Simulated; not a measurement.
# C2H7FSi2: single points with varied inputs

Aim: run C2H7FSi2 under a spread of inputs, and see what each costs and gives.

Computed with an electronic-structure code, Gaussian basis. Level: the settings change from run to run.

**1. The geometry**

The structure was relaxed beforehand with PBE0-D4 in a triple-zeta def2 set.

12 atoms, charge 0, spin multiplicity 1.

Atoms are counted from 1 here; the program's logs count them from 0.

Bond lengths: C1–Si2 1.865 Å, C1–H6 1.093 Å, C1–H7 1.093 Å, C1–H8 1.092 Å, Si2–C3 1.888 Å, Si2–H9 1.488 Å, Si2–H12 1.501 Å, C3–Si4 1.878 Å, C3–H10 1.093 Å, C3–H11 1.095 Å, Si4–F5 1.626 Å. Angles: Si2–C1–H6 110.8°, Si2–C1–H7 109.8°, Si2–C1–H8 111.1°, H6–C1–H7 108.3°, H6–C1–H8 108.3°, H7–C1–H8 108.4°, C1–Si2–C3 111.0°, C1–Si2–H9 112.1°, C1–Si2–H12 108.9°, C3–Si2–H9 110.9°, C3–Si2–H12 107.2°, H9–Si2–H12 106.4°, Si2–C3–Si4 104.3°, Si2–C3–H10 110.2°, Si2–C3–H11 108.7°, Si4–C3–H10 110.5°, Si4–C3–H11 113.1°, H10–C3–H11 109.8° and more.

Geometry (Å):

```mol
C2H7FSi2
  3D, bonds by distance, orders not assigned

 12 11  0  0  0  0  0  0  0  0999 V2000
   -1.4935    0.5529   -0.4531 C   0  0
   -0.0464   -0.6050   -0.6574 Si  0  0
    0.9838   -0.6864    0.9228 C   0  0
    2.3726    0.5445    0.6337 Si  0  0
    1.5201    1.9187    0.8068 F   0  0
   -2.1834    0.1820    0.3087 H   0  0
   -1.1387    1.5385   -0.1429 H   0  0
   -2.0442    0.6633   -1.3896 H   0  0
   -0.4724   -1.9656   -1.0832 H   0  0
    1.3871   -1.6935    1.0597 H   0  0
    0.3452   -0.4231    1.7722 H   0  0
    0.8468   -0.0813   -1.7438 H   0  0
  1  2  8  0
  1  6  8  0
  1  7  8  0
  1  8  8  0
  2  3  8  0
  2  9  8  0
  2 12  8  0
  3  4  8  0
  3 10  8  0
  3 11  8  0
  4  5  8  0
M  END
```

**2. RPA/aug-cc-pVTZ**

This run has correlated electrons set to outside_noble_gas.

The input, in.yaml:

```yaml
crystal:
  periodic: [false, false, false]
  atoms:
    - {symbol: C, position_ang: [-1.493517, 0.552860, -0.453061]}
    - {symbol: Si, position_ang: [-0.046404, -0.605042, -0.657413]}
    - {symbol: C, position_ang: [0.983782, -0.686396, 0.922824]}
    - {symbol: Si, position_ang: [2.372620, 0.544512, 0.633709]}
    - {symbol: F, position_ang: [1.520128, 1.918666, 0.806763]}
    - {symbol: H, position_ang: [-2.183360, 0.182011, 0.308704]}
    - {symbol: H, position_ang: [-1.138670, 1.538534, -0.142855]}
    - {symbol: H, position_ang: [-2.044166, 0.663328, -1.389623]}
    - {symbol: H, position_ang: [-0.472423, -1.965578, -1.083179]}
    - {symbol: H, position_ang: [1.387070, -1.693521, 1.059674]}
    - {symbol: H, position_ang: [0.345234, -0.423069, 1.772226]}
    - {symbol: H, position_ang: [0.846806, -0.081305, -1.743772]}
basis:
  gaussian: {orbitals: aug-cc-pVTZ}
hamiltonian: {xc: {name: r2SCAN}}
correlation: {method: rpa, electrons: outside_noble_gas}
```

Launch:

```sh
dft run in.yaml --threads 4 --pin off --events-out ev --progress --plain --max-ram 10444MiB
```

Output:

```text
Functional definition: r2SCAN
  name "r2SCAN"
  cite "Furness, Kaplan, Ning, Perdew & Sun, J. Phys. Chem. Lett. 11, 8208 (2020) doi:10.1021/acs.jpclett.0c02405"
  cite "Furness, Kaplan, Ning, Perdew & Sun, J. Phys. Chem. Lett. 11, 9248 (2020) doi:10.1021/acs.jpclett.0c03077"
  parent r2scan
  parameter k0 = 0.174
  parameter k1 = 0.065
  parameter a1 = 4.9479
  exchange = r2scan_x(k0 = k0, k1 = k1, a1 = a1)
  correlation = r2scan_c
2253 factors; integrals over basis functions are off by at most 9.0e-4 eV
mean field evaluation 1: about -20642.8811 eV, gradient 8.9e1 eV
mean field evaluation 2: about -20642.8775 eV, gradient 8.9e1 eV
mean field evaluation 4: about -20658.1728 eV, gradient 2.3e1 eV
mean field evaluation 8: about -20659.9305 eV, gradient 2.8e-1 eV
mean field evaluation 16: about -20659.9339 eV, gradient 3.5e-4 eV
mean field -20659.93387120 eV, -759.2385659603 hartree, gradient 4.8e-6 eV, S^2 0.000000; 0 other end points of the search recorded, 0 dependent functions left out
13 core orbitals not correlated: weight in the atoms' cores, before any rotation towards them, 1.000 or more for the frozen orbitals, at most 0.000 for the correlated occupied ones
reference -20604.77530962 eV, -757.2115262101 hartree; 15, 15 occupied and 371, 371 virtual orbitals, 2253 factors
Total energy: -20642.35340918 eV, -758.5924958976 hartree
```

Run time: 12 s. Hardware: 4 threads of Intel Xeon 6975P-C, shared host; peak memory 2.2 GiB.

**3. wB97X/def2-mTZVPP**

Edit in.yaml of step 2 so:

```diff
@@ -16,4 +16,4 @@
 basis:
-  gaussian: {orbitals: aug-cc-pVTZ}
-hamiltonian: {xc: {name: r2SCAN}}
-correlation: {method: rpa, electrons: outside_noble_gas}
+  gaussian: {orbitals: def2-mTZVPP}
+hamiltonian: {xc: {name: wB97X}}
+output: {forces: true}
```

Same command.

Output, cut to the lines that bear on the results:

```text
Functional definition: wB97X
  name "wB97X"
  cite "Chai & Head-Gordon, J. Chem. Phys. 128, 084106 (2008) doi:10.1063/1.2834918"
  cite "Becke, J. Chem. Phys. 107, 8554 (1997) doi:10.1063/1.475007"
[...]
  # The coefficients of nought are those of the uniform gas.
[...]
      + exact_x_lr(omega)
[...]
      + integral(e_c_pw_opposite_spin*poly(b97_u_opposite, 1, cos1, cos2, cos3, cos4))
1401 factors; integrals over basis functions are off by at most 1.2e-3 eV
419 factors; integrals over basis functions are off by at most 5.0e-6 eV
[...]
mean field -20662.04329737 eV, -759.3160859423 hartree, gradient 4.2e-5 eV, S^2 0.000000; 0 other end points of the search recorded, 0 dependent functions left out
[...]
reference -20662.04326223 eV, -759.3160846511 hartree; 28, 28 occupied and 123, 123 virtual orbitals, 1401 factors
Total energy: -20662.04326223 eV, -759.3160846511 hartree
[...]
Atom 2 at     0.983782    -0.686396     0.922824 Å, force     0.020915     0.043525    -0.061599 eV/Å
Atom 3 at     2.372620     0.544512     0.633709 Å, force     0.256259    -0.257064     0.062079 eV/Å
Atom 4 at     1.520128     1.918666     0.806763 Å, force    -0.183799     0.268586     0.028497 eV/Å
Atom 5 at    -2.183360     0.182011     0.308704 Å, force    -0.011585     0.021404    -0.005894 eV/Å
Atom 6 at    -1.138670     1.538534    -0.142855 Å, force    -0.019483     0.011932     0.003383 eV/Å
Atom 7 at    -2.044166     0.663328    -1.389623 Å, force    -0.013047     0.015283     0.012948 eV/Å
Atom 8 at    -0.472423    -1.965578    -1.083179 Å, force     0.007645     0.070555     0.032711 eV/Å
Atom 9 at     1.387070    -1.693521     1.059674 Å, force    -0.008251    -0.000139     0.025593 eV/Å
Atom 10 at     0.345234    -0.423069     1.772226 Å, force     0.025535    -0.007858     0.009029 eV/Å
Atom 11 at     0.846806    -0.081305    -1.743772 Å, force    -0.057045    -0.029495     0.052799 eV/Å
Dipole moment:    -0.235778    -0.264360     0.114669 e Å
```

Run time: 3 s. Hardware: 4 threads of Intel Xeon 6975P-C, shared host.

Largest force 0.368 eV/Å, dipole 1.79 D.

**4. PBEsol/aug-pcseg-2**

This run has charge +1, multiplicity 2, atoms shaken by 0.15 Å.

The input, in.yaml:

```yaml
crystal:
  periodic: [false, false, false]
  atoms:
    - {symbol: C, position_ang: [-1.213235, 0.462203, -0.459062]}
    - {symbol: Si, position_ang: [-0.017779, -0.700840, -0.521471]}
    - {symbol: C, position_ang: [1.063349, -0.644266, 0.847528]}
    - {symbol: Si, position_ang: [2.356724, 0.486673, 0.739344]}
    - {symbol: F, position_ang: [1.610631, 1.808460, 0.836328]}
    - {symbol: H, position_ang: [-2.155068, 0.010687, 0.276062]}
    - {symbol: H, position_ang: [-1.277835, 1.625793, -0.183807]}
    - {symbol: H, position_ang: [-1.801043, 0.620347, -1.445123]}
    - {symbol: H, position_ang: [-0.443117, -1.921876, -1.087386]}
    - {symbol: H, position_ang: [1.267604, -1.492467, 1.063113]}
    - {symbol: H, position_ang: [0.696915, -0.513719, 1.893552]}
    - {symbol: H, position_ang: [0.602754, 0.131715, -1.728856]}
basis:
  gaussian: {orbitals: aug-pcseg-2}
total_charge: 1
magnetization: {spin_polarized: true, initial_magnetization: 1}
hamiltonian: {xc: {name: PBEsol}}
output: {forces: true}
```

The command is unchanged.

Output, cut to the lines that bear on the results:

```text
Functional definition: PBEsol
  name "PBEsol"
  cite "Perdew et al., Phys. Rev. Lett. 100, 136406 (2008) doi:10.1103/PhysRevLett.100.136406"
  cite "Perdew, Burke & Ernzerhof, Phys. Rev. Lett. 77, 3865 (1996) doi:10.1103/PhysRevLett.77.3865"
  parent pbesol
[...]
1698 factors; their error is unknown
[...]
mean field -20591.52634651 eV, -756.7246357963 hartree, gradient 6.5e-6 eV, S^2 0.752673; 5 other end points of the search recorded, 0 dependent functions left out
[...]
reference -20591.52641120 eV, -756.7246381736 hartree; 28, 27 occupied and 371, 372 virtual orbitals, 1698 factors
Total energy: -20591.52641120 eV, -756.7246381736 hartree
Atom 0 at    -1.213235     0.462203    -0.459062 Å, force    -8.737450     4.909779     1.673529 eV/Å
Atom 1 at    -0.017779    -0.700840    -0.521471 Å, force     1.862339     0.661144    -3.807896 eV/Å
Atom 2 at     1.063349    -0.644266     0.847528 Å, force    -2.666148     7.028507     1.146653 eV/Å
Atom 3 at     2.356724     0.486673     0.739344 Å, force     2.454789    -0.083130    -0.506686 eV/Å
Atom 4 at     1.610631     1.808460     0.836328 Å, force    -0.628798     2.658267     0.083106 eV/Å
Atom 5 at    -2.155068     0.010687     0.276062 Å, force     2.137031     1.126032    -1.546929 eV/Å
Atom 6 at    -1.277835     1.625793    -0.183807 Å, force     0.969943    -2.309441    -0.001353 eV/Å
Atom 7 at    -1.801043     0.620347    -1.445123 Å, force     0.946874    -0.830084     0.841231 eV/Å
Atom 8 at    -0.443117    -1.921876    -1.087386 Å, force    -0.157735    -1.716345    -0.203553 eV/Å
Atom 9 at     1.267604    -1.492467     1.063113 Å, force     3.693707   -11.672651     1.910615 eV/Å
Atom 10 at     0.696915    -0.513719     1.893552 Å, force    -0.616319     1.184457    -0.161445 eV/Å
Atom 11 at     0.602754     0.131715    -1.728856 Å, force     0.741767    -0.956535     0.572729 eV/Å
Dipole moment:     0.363923    -0.325534     0.373010 e Å
```

Wall time 16 s (4 threads of Intel Xeon 6975P-C, shared host); peak memory 2.4 GiB.

Largest force 12.391 eV/Å, ⟨S²⟩ 0.753.

**5. CAM-B3LYP/def2-TZVP**

This run has relativity set to scalar, high accuracy.

The input, in.yaml:

```yaml
crystal:
  periodic: [false, false, false]
  atoms:
    - {symbol: C, position_ang: [-1.493517, 0.552860, -0.453061]}
    - {symbol: Si, position_ang: [-0.046404, -0.605042, -0.657413]}
    - {symbol: C, position_ang: [0.983782, -0.686396, 0.922824]}
    - {symbol: Si, position_ang: [2.372620, 0.544512, 0.633709]}
    - {symbol: F, position_ang: [1.520128, 1.918666, 0.806763]}
    - {symbol: H, position_ang: [-2.183360, 0.182011, 0.308704]}
    - {symbol: H, position_ang: [-1.138670, 1.538534, -0.142855]}
    - {symbol: H, position_ang: [-2.044166, 0.663328, -1.389623]}
    - {symbol: H, position_ang: [-0.472423, -1.965578, -1.083179]}
    - {symbol: H, position_ang: [1.387070, -1.693521, 1.059674]}
    - {symbol: H, position_ang: [0.345234, -0.423069, 1.772226]}
    - {symbol: H, position_ang: [0.846806, -0.081305, -1.743772]}
basis:
  gaussian: {orbitals: def2-TZVP}
hamiltonian: {xc: {name: CAM-B3LYP}, pseudopotentials: {relativity: scalar}}
accuracy: high
```

Launched as before.

Output, cut to the lines that bear on the results:

```text
Functional definition: CAM-B3LYP
  name "CAM-B3LYP"
  cite "Yanai, Tew & Handy, Chem. Phys. Lett. 393, 51 (2004) doi:10.1016/j.cplett.2004.06.011"
  cite "Iikura, Tsuneda, Yanai & Hirao, J. Chem. Phys. 115, 3540 (2001) doi:10.1063/1.1383587"
  cite "Becke, Phys. Rev. A 38, 3098 (1988) doi:10.1103/PhysRevA.38.3098"
  cite "Lee, Yang & Parr, Phys. Rev. B 37, 785 (1988) doi:10.1103/PhysRevB.37.785"
  cite "Vosko, Wilk & Nusair, Can. J. Phys. 58, 1200 (1980) doi:10.1139/p80-159"
[...]
  # Exact exchange under (alpha + beta erf(omega r))/r, Becke's under what is left of 1/r.
[...]
3859 factors; integrals over basis functions are off by at most 7.0e-9 eV
622 factors; integrals over basis functions are off by at most 2.4e-9 eV
[...]
mean field -20694.96532174 eV, -760.5259480228 hartree, gradient 7.4e-8 eV, S^2 0.000000; 0 other end points of the search recorded, 0 dependent functions left out
reference -20694.96534437 eV, -760.5259488544 hartree; 28, 28 occupied and 181, 181 virtual orbitals, 3859 factors
Total energy: -20694.96534437 eV, -760.5259488544 hartree
Relativity: scalar
```

Run time: 7 s. Hardware: 4 threads of Intel Xeon 6975P-C, shared host; peak memory 1.5 GiB.

(Continued in part 2 of 2.)
